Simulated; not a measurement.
# PtSe2: further runs on a relaxed guess, part 3 of 4

Aim: for this structure of PtSe2, measure the bulk modulus from energies at several volumes.

DFT PBE, scalar-relativistic, plane waves, PAW. Earlier steps stand in the parts before.

## 10. Point at V/V0 = 1.10

The COD entry's cell or inner coordinates are ideal or old and differ from later refinements, so a difference from it is no clean test against experiment.

input.yaml

```yaml
crystal:
  lattice:
    - [3.8004569106, 0.0, 0.0]
    - [-1.9002284553, 3.2912922306, 0.0]
    - [0.0, 0.0, 6.9822471263]
  atoms:
    - { symbol: Pt, position: [0.0, 0.0, 0.0] }
    - { symbol: Se, position: [0.3333333333, 0.6666666667, 0.1893559775] }
    - { symbol: Se, position: [0.6666666667, 0.3333333333, 0.8106440225] }
basis:
  ecutwfc: 420
kpoints:
  mp_grid: { grid: [12, 12, 4] }
hamiltonian:
  xc: pbe
scf:
  occupations: { method: gaussian, width: 0.02 }
output:
  forces: true
  stress: true
  eigenvalues: true
relax:
  adjacent_minimum: "off"
  f_tol: 0.01
  max_steps: 30
  cell: { stress_tol: 0.1, fix: [volume] }
```

Started as:

```sh
$ dft run input.yaml --threads 1 --pin off --max-ram 2560MiB --backend cpu --events-out ev --progress --plain --runs-dir out
```

Log:

```text
Warning: RAYON_NUM_THREADS=1 ignored (pool sized by the plan → 1); use --threads N
Engine: dft, aarch64-unknown-linux-gnu
Pseudopotentials: kind: paw
Pseudopotential: Pt, paw, valence charge 18, recommended cutoff 420 eV (normal), Pt.paw
Pseudopotential: Se, paw, valence charge 16, recommended cutoff 420 eV (normal), Se.paw
Functional definition: PBE
  parameter kappa = 0.804
  parameter beta = 0.06672455060314922
  exchange = pbe_x(kappa = kappa, mu = beta*pi^2/3)
  correlation = pbe_c(beta = beta)
Crystal: 3 atoms, lattice volume = 87.337 Å³
Basis set: ecut = 420 eV, 1727 PW (Γ), exchange–correlation on 54×54×96 points (8 copies of the dense FFT grid, shifted against one another)
Bands: 30, of which v1, the nominal top of the filled ones, is band 25 counted from 1 (24 counted from 0)
Symmetry: 12 space group operations
Space group: P-3m1 (ITA 164), of the structure as read, at distance tolerance 4.4e-5 Å
k-points: 69 of 576
Non-local potential: Pt, projectors of the file, l = 0: 3, l = 1: 2, l = 2: 2, l = 3: 1
Non-local potential: Se, projectors of the file, l = 0: 2, l = 1: 2, l = 2: 3, l = 3: 1
PAW form: soft (Blöchl's): semilocal exchange-correlation on the pseudo side does not see the compensation charge
PAW one-centre angular grid: Pt, 590 points (default); XC on 64 Gauss nodes
PAW one-centre angular grid: Se, 590 points (default); XC on 64 Gauss nodes
Initial density: superposition of atomic densities (neutral atoms: chi_scale 0, normalization atom), corrected by the library's trained network
Initial wavefunctions: pseudopotential atomic-orbital guess
Functional: x = pbe(κ = 0.804, μ = 0.2195149727645171), c = pbe(β = 0.06672455060314922)
SCF iter   1: F=—  HF=-23462.335858 eV  |F-HF|=—  |Δ(HF+E_count)|=         —  Δρ=2.11e-3  dr2=3.03e-3  ethr=1.77e-3  ⟨swp⟩=6.4  Hψ=8295  notcnv=0
preconditioner: auto → Resta (q_TF=auto, 2.486 Å⁻¹)  ε∞=5.0  [insulator: Δε(μ)=1.039 eV  Ē_g=9.314 eV  σ=0.020 eV  W_gap=1.00  n_scr=22 (ndim 8)  ℏωp=18.6 eV  f_vac=0.283  D(μ)=0.00/eV (n_scr^D=0)  ε∞_Penn≈5.0]
SCF iter   2: F=—  HF=-23462.336474 eV  |F-HF|=—  |Δ(HF+E_count)|=   6.15e-4  Δρ=9.99e-4  dr2=7.93e-4  ethr=6.06e-6  ⟨swp⟩=2.1  Hψ=3686  notcnv=0  defer=69
SCF iter   3: F=—  HF=-23462.336639 eV  |F-HF|=—  |Δ(HF+E_count)|=   1.66e-4  Δρ=5.52e-4  dr2=1.99e-4  ethr=1.59e-6  ⟨swp⟩=2.0  Hψ=2377  notcnv=0  defer=69
SCF iter   4: F=—  HF=-23462.336730 eV  |F-HF|=—  |Δ(HF+E_count)|=   9.10e-5  Δρ=8.82e-5  dr2=8.62e-6  ethr=3.97e-7  ⟨swp⟩=2.0  Hψ=2969  notcnv=0  defer=69
SCF iter   5: F=—  HF=-23462.336705 eV  |F-HF|=—  |Δ(HF+E_count)|=   2.57e-5  Δρ=3.95e-5  dr2=2.54e-6  ethr=1.72e-8  ⟨swp⟩=2.3  Hψ=3288  notcnv=0  defer=69
SCF iter   6: F=—  HF=-23462.336708 eV  |F-HF|=—  |Δ(HF+E_count)|=   3.82e-6  Δρ=1.31e-5  dr2=2.40e-7  ethr=5.07e-9  ⟨swp⟩=2.0  Hψ=3444  notcnv=0  defer=69
SCF iter   7: F=-23462.336709 eV  HF=-23462.336709 eV  |F-HF|=5.85e-8  |Δ(HF+E_count)|=   2.86e-7  Δρ=5.07e-6  dr2=3.06e-8  ethr=2.00e-10  ⟨swp⟩=9.0  Hψ=9053  notcnv=0
SCF 1 converged in 7 iterations: F = -23462.336709 eV  dr2 = 3.06e-8
relax step   1: F+E_penalty+E_count = -23462.33670869 eV  Δ(F+E_penalty+E_count) = +0.000e0 eV  max|allowed force component| = 4.386e-1 eV/Å  Δτ_max = 0.0000 Å  P = -2.967 GPa  Ω = 87.337 Å³  fix = [volume]  reactions: volume -2.967 GPa  (7 SCF iters, dr2 threshold 1.00e-7 eV, accepted)
Basis set: ecut = 420 eV, 1715 PW (Γ), exchange–correlation on 54×54×96 points (8 copies of the dense FFT grid, shifted against one another)
Initial density: handed on by an earlier stage of this run
Initial wavefunctions: those handed on with the density
iter 1 solved again at ethr=6.35e-5 eV; its pass at ethr=3.10e-3 eV (dr2=3.17e-2 eV) is discarded
SCF iter   1: F=—  HF=-23462.342647 eV  |F-HF|=—  |Δ(HF+E_count)|=         —  Δρ=6.00e-3  dr2=3.06e-2  ethr=6.35e-5  ⟨swp⟩=1.9  Hψ=10685  notcnv=0
preconditioner: auto → Resta (q_TF=auto, 2.486 Å⁻¹)  ε∞=4.7  [insulator: Δε(μ)=1.082 eV  Ē_g=9.639 eV  σ=0.020 eV  W_gap=1.00  n_scr=22 (ndim 8)  ℏωp=18.6 eV  f_vac=0.312  D(μ)=0.00/eV (n_scr^D=0)  ε∞_Penn≈4.7]
SCF iter   2: F=—  HF=-23462.337097 eV  |F-HF|=—  |Δ(HF+E_count)|=   5.55e-3  Δρ=3.13e-3  dr2=6.28e-3  ethr=6.13e-5  ⟨swp⟩=2.4  Hψ=2870  notcnv=0
SCF iter   3: F=—  HF=-23462.336370 eV  |F-HF|=—  |Δ(HF+E_count)|=   7.27e-4  Δρ=1.32e-3  dr2=1.84e-3  ethr=1.26e-5  ⟨swp⟩=2.1  Hψ=3053  notcnv=0
SCF iter   4: F=—  HF=-23462.336255 eV  |F-HF|=—  |Δ(HF+E_count)|=   1.16e-4  Δρ=3.84e-4  dr2=1.68e-4  ethr=3.68e-6  ⟨swp⟩=2.3  Hψ=3134  notcnv=0
SCF iter   5: F=—  HF=-23462.336310 eV  |F-HF|=—  |Δ(HF+E_count)|=   5.55e-5  Δρ=7.96e-5  dr2=1.47e-5  ethr=3.35e-7  ⟨swp⟩=2.0  Hψ=2821  notcnv=0
SCF iter   6: F=—  HF=-23462.336320 eV  |F-HF|=—  |Δ(HF+E_count)|=   9.83e-6  Δρ=3.16e-5  dr2=1.79e-6  ethr=2.94e-8  ⟨swp⟩=2.0  Hψ=3519  notcnv=0
SCF iter   7: F=—  HF=-23462.336319 eV  |F-HF|=—  |Δ(HF+E_count)|=   9.01e-7  Δρ=1.73e-5  dr2=3.39e-7  ethr=6.00e-10  ⟨swp⟩=6.8  Hψ=9586  notcnv=0
SCF iter   8: F=-23462.336320 eV  HF=-23462.336320 eV  |F-HF|=7.22e-8  |Δ(HF+E_count)|=   4.98e-7  Δρ=5.00e-6  dr2=3.00e-8  ethr=6.00e-10  ⟨swp⟩=6.5  Hψ=8617  notcnv=0
SCF 2 converged in 8 iterations: F = -23462.336320 eV  dr2 = 3.00e-8
relax step   2: F+E_penalty+E_count = -23462.33631964 eV  Δ(F+E_penalty+E_count) = +3.890e-4 eV  max|allowed force component| = 5.854e-1 eV/Å  Δτ_max = 0.0964 Å  P = +1.924 GPa  Ω = 87.337 Å³  energy of the carried Pulay correction = +3.958e-18 eV  fix = [volume]  (8 SCF iters, dr2 threshold 3.00e-7 eV, rejected (line search))
Basis set: ecut = 420 eV, 1703 PW (Γ), exchange–correlation on 54×54×96 points (8 copies of the dense FFT grid, shifted against one another)
iter 1 solved again at ethr=2.02e-5 eV; its pass at ethr=3.10e-3 eV (dr2=1.01e-2 eV) is discarded
SCF iter   1: F=—  HF=-23462.365705 eV  |F-HF|=—  |Δ(HF+E_count)|=         —  Δρ=3.67e-3  dr2=1.17e-2  ethr=2.02e-5  ⟨swp⟩=2.0  Hψ=9317  notcnv=0
preconditioner: auto → Resta (q_TF=auto, 2.486 Å⁻¹)  ε∞=4.9  [insulator: Δε(μ)=1.040 eV  Ē_g=9.470 eV  σ=0.020 eV  W_gap=1.00  n_scr=22 (ndim 8)  ℏωp=18.6 eV  f_vac=0.297  D(μ)=0.00/eV (n_scr^D=0)  ε∞_Penn≈4.9]
SCF iter   2: F=—  HF=-23462.363568 eV  |F-HF|=—  |Δ(HF+E_count)|=   2.14e-3  Δρ=1.94e-3  dr2=2.38e-3  ethr=2.02e-5  ⟨swp⟩=2.2  Hψ=2922  notcnv=0
SCF iter   3: F=—  HF=-23462.363260 eV  |F-HF|=—  |Δ(HF+E_count)|=   3.09e-4  Δρ=8.15e-4  dr2=7.40e-4  ethr=4.75e-6  ⟨swp⟩=2.0  Hψ=3032  notcnv=0
SCF iter   4: F=—  HF=-23462.363198 eV  |F-HF|=—  |Δ(HF+E_count)|=   6.16e-5  Δρ=2.42e-4  dr2=6.41e-5  ethr=1.48e-6  ⟨swp⟩=2.4  Hψ=3079  notcnv=0
SCF iter   5: F=—  HF=-23462.363184 eV  |F-HF|=—  |Δ(HF+E_count)|=   1.40e-5  Δρ=4.96e-5  dr2=5.84e-6  ethr=1.28e-7  ⟨swp⟩=2.1  Hψ=2724  notcnv=0
SCF iter   6: F=—  HF=-23462.363190 eV  |F-HF|=—  |Δ(HF+E_count)|=   5.49e-6  Δρ=1.46e-5  dr2=3.43e-7  ethr=1.17e-8  ⟨swp⟩=2.0  Hψ=2732  notcnv=0
SCF iter   7: F=—  HF=-23462.363196 eV  |F-HF|=—  |Δ(HF+E_count)|=   6.41e-6  Δρ=4.58e-6  dr2=3.18e-8  ethr=6.86e-10  ⟨swp⟩=2.0  Hψ=3521  notcnv=0
SCF iter   8: F=—  HF=-23462.363196 eV  |F-HF|=—  |Δ(HF+E_count)|=   5.84e-8  Δρ=2.07e-6  dr2=4.35e-9  ethr=6.35e-11  ⟨swp⟩=2.2  Hψ=3533  notcnv=0
SCF iter   9: F=—  HF=-23462.363196 eV  |F-HF|=—  |Δ(HF+E_count)|=   8.13e-9  Δρ=6.73e-7  dr2=4.78e-10  ethr=8.70e-12  ⟨swp⟩=2.2  Hψ=3535  notcnv=0
SCF iter  10: F=-23462.363196 eV  HF=-23462.363196 eV  |F-HF|=7.64e-11  |Δ(HF+E_count)|=   2.04e-9  Δρ=1.09e-7  dr2=1.19e-11  ethr=1.00e-12  ⟨swp⟩=5.0  Hψ=7585  notcnv=0
SCF 3 converged in 10 iterations: F = -23462.363196 eV  dr2 = 1.19e-11
relax step   3: F+E_penalty+E_count = -23462.36319605 eV  Δ(F+E_penalty+E_count) = -2.649e-2 eV  max|allowed force component| = 6.798e-2 eV/Å  Δτ_max = 0.0389 Å  P = -0.978 GPa  Ω = 87.337 Å³  energy of the carried Pulay correction = -1.979e-18 eV  fix = [volume]  reactions: volume -0.978 GPa  (10 SCF iters, accepted)
iter 1 solved again at ethr=1.91e-6 eV; its pass at ethr=3.10e-3 eV (dr2=9.54e-4 eV) is discarded
SCF iter   1: F=—  HF=-23462.367212 eV  |F-HF|=—  |Δ(HF+E_count)|=         —  Δρ=1.15e-3  dr2=6.69e-4  ethr=1.91e-6  ⟨swp⟩=2.2  Hψ=11340  notcnv=0
preconditioner: auto → Resta (q_TF=auto, 2.486 Å⁻¹)  ε∞=4.8  [insulator: Δε(μ)=1.130 eV  Ē_g=9.519 eV  σ=0.020 eV  W_gap=1.00  n_scr=22 (ndim 8)  ℏωp=18.6 eV  f_vac=0.301  D(μ)=0.00/eV (n_scr^D=0)  ε∞_Penn≈4.8]
SCF iter   2: F=—  HF=-23462.367175 eV  |F-HF|=—  |Δ(HF+E_count)|=   3.67e-5  Δρ=5.97e-4  dr2=1.63e-4  ethr=1.34e-6  ⟨swp⟩=2.3  Hψ=2890  notcnv=0
SCF iter   3: F=—  HF=-23462.367176 eV  |F-HF|=—  |Δ(HF+E_count)|=   5.40e-7  Δρ=2.79e-4  dr2=4.12e-5  ethr=3.26e-7  ⟨swp⟩=2.8  Hψ=3162  notcnv=0
SCF iter   4: F=—  HF=-23462.367188 eV  |F-HF|=—  |Δ(HF+E_count)|=   1.18e-5  Δρ=4.72e-5  dr2=2.28e-6  ethr=8.24e-8  ⟨swp⟩=2.0  Hψ=2757  notcnv=0
SCF iter   5: F=—  HF=-23462.367190 eV  |F-HF|=—  |Δ(HF+E_count)|=   2.01e-6  Δρ=1.33e-5  dr2=3.23e-7  ethr=4.57e-9  ⟨swp⟩=2.0  Hψ=3233  notcnv=0
SCF iter   6: F=-23462.367190 eV  HF=-23462.367190 eV  |F-HF|=5.93e-8  |Δ(HF+E_count)|=   1.35e-7  Δρ=5.78e-6  dr2=8.13e-8  ethr=6.00e-10  ⟨swp⟩=5.1  Hψ=8583  notcnv=0
SCF 4 converged in 6 iterations: F = -23462.367190 eV  dr2 = 8.13e-8
relax step   4: F+E_penalty+E_count = -23462.36718988 eV  Δ(F+E_penalty+E_count) = -3.994e-3 eV  max|allowed force component| = 3.476e-2 eV/Å  Δτ_max = 0.0123 Å  P = -0.058 GPa  Ω = 87.337 Å³  fix = [volume]  reactions: volume -0.058 GPa  (6 SCF iters, dr2 threshold 3.00e-7 eV, accepted)
iter 1 solved again at ethr=8.98e-8 eV; its pass at ethr=3.10e-3 eV (dr2=4.49e-5 eV) is discarded
SCF iter   1: F=—  HF=-23462.367486 eV  |F-HF|=—  |Δ(HF+E_count)|=         —  Δρ=3.11e-4  dr2=4.52e-5  ethr=8.98e-8  ⟨swp⟩=3.1  Hψ=11139  notcnv=0
preconditioner: auto → Resta (q_TF=auto, 2.486 Å⁻¹)  ε∞=4.8  [insulator: Δε(μ)=1.140 eV  Ē_g=9.517 eV  σ=0.020 eV  W_gap=1.00  n_scr=22 (ndim 8)  ℏωp=18.6 eV  f_vac=0.301  D(μ)=0.00/eV (n_scr^D=0)  ε∞_Penn≈4.8]
SCF iter   2: F=—  HF=-23462.367470 eV  |F-HF|=—  |Δ(HF+E_count)|=   1.59e-5  Δρ=1.64e-4  dr2=1.16e-5  ethr=8.98e-8  ⟨swp⟩=1.8  Hψ=2164  notcnv=0
SCF iter   3: F=—  HF=-23462.367470 eV  |F-HF|=—  |Δ(HF+E_count)|=   1.12e-7  Δρ=3.11e-5  dr2=1.27e-6  ethr=2.33e-8  ⟨swp⟩=2.0  Hψ=2691  notcnv=0
SCF iter   4: F=—  HF=-23462.367470 eV  |F-HF|=—  |Δ(HF+E_count)|=   1.07e-7  Δρ=1.23e-5  dr2=1.61e-7  ethr=2.55e-9  ⟨swp⟩=2.0  Hψ=2544  notcnv=0
SCF iter   5: F=-23462.367470 eV  HF=-23462.367470 eV  |F-HF|=5.65e-9  |Δ(HF+E_count)|=   2.07e-8  Δρ=2.70e-6  dr2=1.50e-8  ethr=1.51e-10  ⟨swp⟩=5.7  Hψ=8579  notcnv=0
SCF 5 converged in 5 iterations: F = -23462.367470 eV  dr2 = 1.50e-8
relax step   5: F+E_penalty+E_count = -23462.36746972 eV  Δ(F+E_penalty+E_count) = -2.798e-4 eV  max|allowed force component| = 9.016e-4 eV/Å  Δτ_max = 0.0022 Å  P = -0.078 GPa  Ω = 87.337 Å³  energy of the carried Pulay correction = +3.958e-18 eV  fix = [volume]  reactions: volume -0.078 GPa  (5 SCF iters, dr2 threshold 7.55e-8 eV, accepted)
Initial wavefunctions: pseudopotential atomic-orbital guess (no wavefunctions were taken with the density)
iter 1 solved again at ethr=1.56e-7 eV; its pass at ethr=3.10e-3 eV (dr2=7.79e-5 eV) is discarded
SCF iter   1: F=—  HF=-23462.363796 eV  |F-HF|=—  |Δ(HF+E_count)|=         —  Δρ=2.80e-4  dr2=2.89e-6  ethr=1.56e-7  ⟨swp⟩=4.0  Hψ=13772  notcnv=0
preconditioner: auto → Resta (q_TF=auto, 2.486 Å⁻¹)  ε∞=4.8  [insulator: Δε(μ)=1.138 eV  Ē_g=9.510 eV  σ=0.020 eV  W_gap=1.00  n_scr=22 (ndim 8)  ℏωp=18.6 eV  f_vac=0.302  D(μ)=0.00/eV (n_scr^D=0)  ε∞_Penn≈4.8]
SCF iter   2: F=—  HF=-23462.366331 eV  |F-HF|=—  |Δ(HF+E_count)|=   2.53e-3  Δρ=1.41e-4  dr2=4.99e-7  ethr=5.79e-9  ⟨swp⟩=3.2  Hψ=3725  notcnv=0
SCF iter   3: F=—  HF=-23462.367229 eV  |F-HF|=—  |Δ(HF+E_count)|=   8.99e-4  Δρ=5.63e-5  dr2=1.48e-7  ethr=9.98e-10  ⟨swp⟩=3.1  Hψ=3621  notcnv=0
SCF iter   4: F=—  HF=-23462.367437 eV  |F-HF|=—  |Δ(HF+E_count)|=   2.08e-4  Δρ=6.39e-6  dr2=4.68e-8  ethr=2.97e-10  ⟨swp⟩=3.8  Hψ=4369  notcnv=0
SCF iter   5: F=—  HF=-23462.367438 eV  |F-HF|=—  |Δ(HF+E_count)|=   1.02e-6  Δρ=2.28e-6  dr2=1.53e-8  ethr=9.36e-11  ⟨swp⟩=3.0  Hψ=3628  notcnv=0
SCF iter   6: F=—  HF=-23462.367438 eV  |F-HF|=—  |Δ(HF+E_count)|=   9.13e-8  Δρ=1.23e-6  dr2=5.26e-9  ethr=3.06e-11  ⟨swp⟩=2.1  Hψ=2595  notcnv=0
SCF iter   7: F=—  HF=-23462.367438 eV  |F-HF|=—  |Δ(HF+E_count)|=   8.69e-9  Δρ=6.53e-7  dr2=1.82e-9  ethr=1.05e-11  ⟨swp⟩=2.1  Hψ=2595  notcnv=0
SCF iter   8: F=—  HF=-23462.367438 eV  |F-HF|=—  |Δ(HF+E_count)|=   3.05e-9  Δρ=1.91e-7  dr2=1.45e-10  ethr=3.65e-12  ⟨swp⟩=2.2  Hψ=2747  notcnv=0
SCF iter   9: F=-23462.367438 eV  HF=-23462.367438 eV  |F-HF|=3.64e-11  |Δ(HF+E_count)|=  1.93e-10  Δρ=9.64e-8  dr2=3.81e-11  ethr=1.00e-12  ⟨swp⟩=4.3  Hψ=5951  notcnv=0
SCF 6 converged in 9 iterations: F = -23462.367438 eV  dr2 = 3.81e-11
relax step   6: F+E_penalty+E_count = -23462.36743832 eV  Δ(F+E_penalty+E_count) = +3.140e-5 eV  max|allowed force component| = 9.391e-4 eV/Å  Δτ_max = 0.0000 Å  P = -0.078 GPa  Ω = 87.337 Å³  fix = [volume]  reactions: volume -0.078 GPa  stress off target by 1.52e-2 GPa on what of the cell is left free  SCF on the basis re-selected at this cell (its energy is not comparable with the rows above)  (9 SCF iters)
basis re-selected at this cell: Δ(F+E_penalty+E_count) = +3.140e-5 eV, ΔP = +0.000 GPa vs the last step (what re-selecting the basis moved, of the pressure what is left beyond the Pulay correction that the steps carried, after the strain that the cell walked since its last selection, with what the two solves' SCF thresholds leave and, on support functions, any second-order correction that the steps lacked; it is no measure of the basis error at this ecutwfc). This SCF's stress stands 1.52e-2 GPa from its target on what of the cell is left free (relax.cell.stress_tol is 1.00e-1 GPa) and its largest allowed force component is 9.39e-4 eV/Å (relax.f_tol is 1.00e-2 eV/Å): within both
SCF converged after 9 iterations
Free energy (F): -23462.367438 eV
Harris-Foulkes:  -23462.367438 eV  (|F-HF|=3.64e-11)
Internal energy: -23462.367438 eV  (E = F + TS)
E sigma→0 (E₀):  -23462.367438 eV
Fermi energy:    7.397894 eV
--- Per-component energies (eV) ---
  E_band       = -1224.143326
  E_kinetic    = 872.250346
  E_local      = -10683.462746  (includes V_loc(G=0)·N_el)
  E_nonlocal   = -990.855684
  E_hartree    = 4964.524091
  E_xc         = -469.355624
  E_vxc        = -498.039446  (∫ρ·V_xc dr)
  E_paw        = -13277.747744  (= ΣΔE_a)
  E_vpaw       = 146.917621  (= ΣTr[D̂ρ^β])
  E_aug_tail   = -0.001011  (compensation charges beyond the density's cutoff)
  E_ewald      = -3877.719065
  E_smearing   = -0.000000  (= −TS)
  E_closure    = -0.000000  (closes the sum)
  Σ components = -23462.367438   (vs F -23462.367438, Δ=0.00e0)
--- Forces (eV/Å), atoms counted from 1 ---
  atom   1  Pt    -0.00000000    -0.00000000     0.00000000
  atom   2  Se     0.00000000    -0.00000000     0.00093914
  atom   3  Se     0.00000000     0.00000000    -0.00093914
  max |Σ_I F_I| component: 4.63e-18 eV/Å
--- Stress (GPa, compression-positive) ---
       -0.085433      -0.000000      -0.000000
       -0.000000      -0.085433      -0.000000
       -0.000000      -0.000000      -0.062617
  P = ⅓ Tr σ = -0.0778 GPa (-0.778 kbar)
--- Band table (eV; the first three rows and the last of 69) ---
  k-point 0: bands = ["-91.6562", "-45.8843", "-45.8843", "-45.8069", "-40.6028", "-40.6028", "-40.6012", "-40.6012", "-40.5684", "-40.5684", "-40.5657", "-40.5657", "-40.5540", "-40.5537", "-7.1865", "-5.3999", "1.6945", "1.7194", "1.7194", "3.9553", "3.9553", "5.4596", "6.4778", "6.7140", "6.7140", "9.6566", "9.6566", "11.0152", "12.2394", "15.0429"]
  k-point 1: bands = ["-91.6562", "-45.8843", "-45.8843", "-45.8069", "-40.6028", "-40.6028", "-40.6012", "-40.6012", "-40.5684", "-40.5684", "-40.5657", "-40.5657", "-40.5540", "-40.5537", "-7.1811", "-5.4125", "1.7196", "1.7196", "1.7584", "3.9552", "3.9552", "5.5049", "6.2067", "6.7103", "6.7103", "9.6664", "9.6664", "11.5400", "12.2680", "14.2933"]
  k-point 2: bands = ["-91.6562", "-45.8843", "-45.8843", "-45.8069", "-40.6028", "-40.6028", "-40.6012", "-40.6012", "-40.5684", "-40.5684", "-40.5657", "-40.5657", "-40.5540", "-40.5537", "-7.1756", "-5.4252", "1.7199", "1.7199", "1.8252", "3.9551", "3.9551", "5.6137", "5.8892", "6.7066", "6.7066", "9.6763", "9.6763", "12.1965", "12.4993", "13.3123"]
  k-point 68: bands = ["-91.6560", "-45.8907", "-45.8907", "-45.8062", "-40.6024", "-40.6021", "-40.6021", "-40.6010", "-40.5687", "-40.5668", "-40.5668", "-40.5660", "-40.5536", "-40.5536", "-5.5756", "-5.5756", "1.5595", "1.9626", "1.9626", "3.3662", "3.3662", "4.2670", "4.5379", "5.7529", "5.7529", "8.6363", "8.6363", "13.1034", "14.3564", "14.3564"]
--- Relaxed structure (5 steps of the walk, 4 accepted, 1 SCFs on fresh bases) ---
  F+E_penalty+E_count = -23462.36743832 eV   max|allowed force component| = 9.391e-4 eV/Å   (the final SCF, on the basis selected at the relaxed cell)
  cell:  # Å, volume = 87.3368 Å³
    - [3.7509834794408077, 4.399255709166737e-34, 1.3197767127500212e-33]
    - [-1.8754917397204038, 3.2484469823714837, 2.5308754252012647e-33]
    - [2.4247103379094722e-33, 6.76898302666394e-33, 7.16764585129591]
  atoms:
    - { symbol: Pt, position: [8.185561928612198e-36, 2.7632518004076737e-35, -1.656318225921501e-19] }
    - { symbol: Se, position: [0.3333333333333333, 0.6666666666666666, 0.18233866412198133] }
    - { symbol: Se, position: [0.6666666666666666, 0.3333333333333333, 0.8176613358780186] }
```

Run time: 65 s. Hardware: 1 thread of Arm Neoverse V1, shared host; peak memory 0.44 GiB.

Step by step:

```csv
step,energy from step 1 (eV/cell),largest force component (eV/Å),pressure (GPa),volume (Å³)
1,0.0000,0.4386,-2.97,87.34
2,0.0004,0.5854,1.92,87.34
3,-0.0265,0.0680,-0.98,87.34
4,-0.0305,0.0348,-0.06,87.34
5,-0.0308,0.0009,-0.08,87.34
6,-0.0307,0.0009,-0.08,87.34
```

Step 1 is the start. Step 6 repeats the geometry before it on a plane-wave basis chosen anew for that cell, so its energy need not be comparable with the rows above. Step 2 was tried and not accepted.

|  | before | after | change |
| --- | --- | --- | --- |
| a (Å) | 3.800 | 3.751 | -1.3 % |
| b (Å) | 3.800 | 3.751 | -1.3 % |
| c (Å) | 6.982 | 7.168 | +2.7 % |
| volume (Å³/atom) | 29.11 | 29.11 | 0.0 % |
| shortest distance (Å) | 2.562 | 2.529 | -1.3 % |
| space group (0.01 Å) | P-3m1 | P-3m1 | same |

The run keeps the 12 symmetry operations of the start, so it could not have lowered the symmetry.

(Part 3 of 4 ends here.)
